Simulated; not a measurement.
Molecular dynamics of Hf4V8H15, charge -1

input.yaml

```yaml
accuracy: low
crystal:
  lattice:
    - [5.388546, 0.0, 0.0]
    - [0.0, 5.388546, 0.0]
    - [0.0, 0.0, 7.802992]
  atoms:
    - { symbol: Hf, position: [0.5, 0.0, 0.25] }
    - { symbol: Hf, position: [0.0, 0.0, 0.5] }
    - { symbol: V, position: [0.0, 0.25, 0.125] }
    - { symbol: V, position: [0.0, 0.75, 0.125] }
    - { symbol: V, position: [0.25, 0.5, 0.375] }
    - { symbol: V, position: [0.75, 0.5, 0.375] }
    - { symbol: H, position: [0.3188204, 0.8181317, 0.4385323] }
    - { symbol: H, position: [0.3181317, 0.1811796, 0.0614676] }
    - { symbol: H, position: [0.3188204, 0.3181317, 0.8114676] }
    - { symbol: H, position: [0.1818683, 0.3188204, 0.5614676] }
    - { symbol: H, position: [0.3181317, 0.6811796, 0.1885324] }
    - { symbol: H, position: [0.1811796, 0.6818683, 0.9385323] }
    - { symbol: H, position: [0.1818683, 0.8188204, 0.6885323] }
    - { symbol: H, position: [0.1811796, 0.1818683, 0.3114676] }
    - { symbol: Hf, position: [0.0, 0.5, 0.75] }
    - { symbol: Hf, position: [0.5, 0.5, 0.0] }
    - { symbol: V, position: [0.5, 0.75, 0.625] }
    - { symbol: V, position: [0.5, 0.25, 0.625] }
    - { symbol: V, position: [0.75, 0.0, 0.875] }
    - { symbol: V, position: [0.25, 0.0, 0.875] }
    - { symbol: H, position: [0.8188204, 0.3181317, 0.9385323] }
    - { symbol: H, position: [0.8181317, 0.6811796, 0.5614676] }
    - { symbol: H, position: [0.8188204, 0.8181317, 0.3114676] }
    - { symbol: H, position: [0.8181317, 0.1811796, 0.6885323] }
    - { symbol: H, position: [0.6811796, 0.1818683, 0.4385323] }
    - { symbol: H, position: [0.6818683, 0.3188204, 0.1885323] }
    - { symbol: H, position: [0.6811796, 0.6818683, 0.8114676] }
total_charge: -1
basis:
  ecutwfc: 420.0
kpoints:
  mp_grid: { grid: [2, 2, 2] }
hamiltonian:
  xc: lda
scf:
  occupations: { method: fermi_dirac, width: 0.05 }
  lower_state_search: "off"
md:
  timestep: 0.5
  n_steps: 110
  ensemble: nvt_langevin
  temperature: 500.0
  initial_velocities: maxwell_boltzmann
  seed: 32200
  friction: 0.005
```

Run as:

```bash
$ dft run input.yaml --threads 2 --pin off --max-ram 5120MiB --backend cpu --events-out ev --progress --plain --runs-dir out
```

It starts from an unrelaxed structure (largest force component 0.29 eV/Å).

Output, in part (one step line in 2):

```
md step     0: t =     0.00 fs  T =   481.5 K  F+E_penalty+E_count = -85019.07938927 eV  E_kin = 1.680380 eV  (11 SCF iters)
md step     2: t =     1.00 fs  T =   477.1 K  F+E_penalty+E_count = -85019.03970645 eV  E_kin = 1.665261 eV  (7 SCF iters)
md step     4: t =     2.00 fs  T =   438.2 K  F+E_penalty+E_count = -85018.93913922 eV  E_kin = 1.529281 eV  (7 SCF iters)
md step     6: t =     3.00 fs  T =   414.6 K  F+E_penalty+E_count = -85018.80163188 eV  E_kin = 1.446922 eV  (5 SCF iters)
md step     8: t =     4.00 fs  T =   364.3 K  F+E_penalty+E_count = -85018.65724705 eV  E_kin = 1.271284 eV  (5 SCF iters)
md step    10: t =     5.00 fs  T =   326.3 K  F+E_penalty+E_count = -85018.53296949 eV  E_kin = 1.138779 eV  (7 SCF iters)
md step    12: t =     6.00 fs  T =   308.3 K  F+E_penalty+E_count = -85018.44790066 eV  E_kin = 1.075878 eV  (5 SCF iters)
md step    14: t =     7.00 fs  T =   317.6 K  F+E_penalty+E_count = -85018.41821317 eV  E_kin = 1.108371 eV  (5 SCF iters)
md step    16: t =     8.00 fs  T =   320.4 K  F+E_penalty+E_count = -85018.42863504 eV  E_kin = 1.118139 eV  (5 SCF iters)
md step    18: t =     9.00 fs  T =   327.1 K  F+E_penalty+E_count = -85018.46804286 eV  E_kin = 1.141655 eV  (5 SCF iters)
md step    20: t =    10.00 fs  T =   317.8 K  F+E_penalty+E_count = -85018.51673141 eV  E_kin = 1.109171 eV  (7 SCF iters)
md step    22: t =    11.00 fs  T =   349.0 K  F+E_penalty+E_count = -85018.56882140 eV  E_kin = 1.218003 eV  (5 SCF iters)
md step    24: t =    12.00 fs  T =   362.0 K  F+E_penalty+E_count = -85018.61052114 eV  E_kin = 1.263323 eV  (5 SCF iters)
md step    26: t =    13.00 fs  T =   380.8 K  F+E_penalty+E_count = -85018.63547023 eV  E_kin = 1.328928 eV  (5 SCF iters)
md step    28: t =    14.00 fs  T =   386.0 K  F+E_penalty+E_count = -85018.63846142 eV  E_kin = 1.346981 eV  (5 SCF iters)
md step    30: t =    15.00 fs  T =   395.7 K  F+E_penalty+E_count = -85018.61721900 eV  E_kin = 1.381151 eV  (7 SCF iters)
md step    32: t =    16.00 fs  T =   380.6 K  F+E_penalty+E_count = -85018.57779040 eV  E_kin = 1.328464 eV  (5 SCF iters)
md step    34: t =    17.00 fs  T =   362.6 K  F+E_penalty+E_count = -85018.52515399 eV  E_kin = 1.265437 eV  (5 SCF iters)
md step    36: t =    18.00 fs  T =   341.2 K  F+E_penalty+E_count = -85018.46560243 eV  E_kin = 1.190913 eV  (4 SCF iters)
md step    38: t =    19.00 fs  T =   329.9 K  F+E_penalty+E_count = -85018.39957792 eV  E_kin = 1.151304 eV  (5 SCF iters)
md step    40: t =    20.00 fs  T =   322.9 K  F+E_penalty+E_count = -85018.34001665 eV  E_kin = 1.126757 eV  (7 SCF iters)
md step    42: t =    21.00 fs  T =   300.2 K  F+E_penalty+E_count = -85018.28572991 eV  E_kin = 1.047696 eV  (4 SCF iters)
md step    44: t =    22.00 fs  T =   292.1 K  F+E_penalty+E_count = -85018.24009283 eV  E_kin = 1.019447 eV  (5 SCF iters)
md step    46: t =    23.00 fs  T =   274.8 K  F+E_penalty+E_count = -85018.20496844 eV  E_kin = 0.959109 eV  (4 SCF iters)
md step    48: t =    24.00 fs  T =   264.7 K  F+E_penalty+E_count = -85018.17847627 eV  E_kin = 0.923938 eV  (5 SCF iters)
md step    50: t =    25.00 fs  T =   256.2 K  F+E_penalty+E_count = -85018.15885252 eV  E_kin = 0.893972 eV  (7 SCF iters)
md step    52: t =    26.00 fs  T =   261.0 K  F+E_penalty+E_count = -85018.14638091 eV  E_kin = 0.910998 eV  (5 SCF iters)
md step    54: t =    27.00 fs  T =   277.5 K  F+E_penalty+E_count = -85018.14363527 eV  E_kin = 0.968344 eV  (5 SCF iters)
md step    56: t =    28.00 fs  T =   286.0 K  F+E_penalty+E_count = -85018.14656552 eV  E_kin = 0.998228 eV  (5 SCF iters)
md step    58: t =    29.00 fs  T =   277.0 K  F+E_penalty+E_count = -85018.14856997 eV  E_kin = 0.966820 eV  (5 SCF iters)
md step    60: t =    30.00 fs  T =   272.0 K  F+E_penalty+E_count = -85018.14546890 eV  E_kin = 0.949127 eV  (7 SCF iters)
md step    62: t =    31.00 fs  T =   276.6 K  F+E_penalty+E_count = -85018.13382344 eV  E_kin = 0.965365 eV  (4 SCF iters)
md step    64: t =    32.00 fs  T =   271.5 K  F+E_penalty+E_count = -85018.11079059 eV  E_kin = 0.947554 eV  (5 SCF iters)
md step    66: t =    33.00 fs  T =   274.1 K  F+E_penalty+E_count = -85018.07260715 eV  E_kin = 0.956440 eV  (4 SCF iters)
md step    68: t =    34.00 fs  T =   254.8 K  F+E_penalty+E_count = -85018.01447208 eV  E_kin = 0.889210 eV  (5 SCF iters)
md step    70: t =    35.00 fs  T =   250.2 K  F+E_penalty+E_count = -85017.94021119 eV  E_kin = 0.873180 eV  (7 SCF iters)
md step    72: t =    36.00 fs  T =   239.4 K  F+E_penalty+E_count = -85017.86365300 eV  E_kin = 0.835439 eV  (5 SCF iters)
md step    74: t =    37.00 fs  T =   226.9 K  F+E_penalty+E_count = -85017.79852746 eV  E_kin = 0.791891 eV  (5 SCF iters)
md step    76: t =    38.00 fs  T =   211.0 K  F+E_penalty+E_count = -85017.75856050 eV  E_kin = 0.736305 eV  (5 SCF iters)
md step    78: t =    39.00 fs  T =   226.6 K  F+E_penalty+E_count = -85017.74715735 eV  E_kin = 0.790792 eV  (5 SCF iters)
md step    80: t =    40.00 fs  T =   232.9 K  F+E_penalty+E_count = -85017.76126969 eV  E_kin = 0.812911 eV  (7 SCF iters)
md step    82: t =    41.00 fs  T =   254.0 K  F+E_penalty+E_count = -85017.78762756 eV  E_kin = 0.886616 eV  (5 SCF iters)
md step    84: t =    42.00 fs  T =   264.1 K  F+E_penalty+E_count = -85017.80929774 eV  E_kin = 0.921696 eV  (5 SCF iters)
md step    86: t =    43.00 fs  T =   268.4 K  F+E_penalty+E_count = -85017.81484803 eV  E_kin = 0.936706 eV  (5 SCF iters)
md step    88: t =    44.00 fs  T =   279.0 K  F+E_penalty+E_count = -85017.80679274 eV  E_kin = 0.973622 eV  (5 SCF iters)
md step    90: t =    45.00 fs  T =   282.3 K  F+E_penalty+E_count = -85017.78855621 eV  E_kin = 0.985292 eV  (7 SCF iters)
md step    92: t =    46.00 fs  T =   273.3 K  F+E_penalty+E_count = -85017.75963486 eV  E_kin = 0.953923 eV  (5 SCF iters)
md step    94: t =    47.00 fs  T =   247.8 K  F+E_penalty+E_count = -85017.72615800 eV  E_kin = 0.864791 eV  (4 SCF iters)
md step    96: t =    48.00 fs  T =   240.5 K  F+E_penalty+E_count = -85017.69002254 eV  E_kin = 0.839330 eV  (5 SCF iters)
md step    98: t =    49.00 fs  T =   240.0 K  F+E_penalty+E_count = -85017.65716295 eV  E_kin = 0.837456 eV  (5 SCF iters)
md step   100: t =    50.00 fs  T =   248.4 K  F+E_penalty+E_count = -85017.62245053 eV  E_kin = 0.866955 eV  (7 SCF iters)
md step   102: t =    51.00 fs  T =   233.5 K  F+E_penalty+E_count = -85017.58905327 eV  E_kin = 0.815024 eV  (5 SCF iters)
md step   104: t =    52.00 fs  T =   228.9 K  F+E_penalty+E_count = -85017.56536608 eV  E_kin = 0.798877 eV  (5 SCF iters)
md step   106: t =    53.00 fs  T =   221.5 K  F+E_penalty+E_count = -85017.56219620 eV  E_kin = 0.773158 eV  (5 SCF iters)
md step   108: t =    54.00 fs  T =   233.3 K  F+E_penalty+E_count = -85017.58323555 eV  E_kin = 0.814339 eV  (5 SCF iters)
md step   110: t =    55.00 fs  T =   239.4 K  F+E_penalty+E_count = -85017.61843560 eV  E_kin = 0.835480 eV  (7 SCF iters)
```

All steps were run. The mean temperature of the second half is 50 % below the set value. A run of 0.055 ps of so small a system gives no equilibrium averages. Limits of this set-up: coarse k mesh, magnetic elements without spin, low accuracy level, charged cell in a uniform background, uncorrected.

Mean squared displacements from the first frame to the last, about the centre of mass: Hf 0.02 Å², V 0.02 Å², H 0.05 Å².

Last frame:

```xyz
27
Lattice="5.3885 0.0000 0.0000 0.0000 5.3885 0.0000 0.0000 0.0000 7.8030" Properties=species:S:1:pos:R:3
Hf 2.790 -0.184 1.964
Hf -0.046 0.068 3.926
V -0.179 1.254 0.939
V 0.054 4.038 1.032
V 1.301 2.643 3.167
V 3.971 2.744 2.855
H 1.603 4.431 3.486
H 1.648 1.069 0.444
H 1.667 1.702 6.375
H 0.955 1.574 4.457
H 1.793 3.425 1.585
H 1.032 3.729 7.468
H 0.996 4.489 5.517
H 0.939 0.616 2.215
Hf 0.027 2.783 5.928
Hf 2.697 2.741 -0.124
V 2.694 3.936 4.891
V 2.690 1.344 4.910
V 3.929 0.104 6.947
V 1.245 0.026 6.936
H 4.463 1.927 7.371
H 4.256 3.611 4.420
H 4.582 4.473 2.461
H 4.393 1.049 5.414
H 3.677 1.071 3.461
H 3.286 1.750 1.530
H 3.649 3.878 6.431
```

Time of the run: 11 min on 2 CPU threads of a shared host.
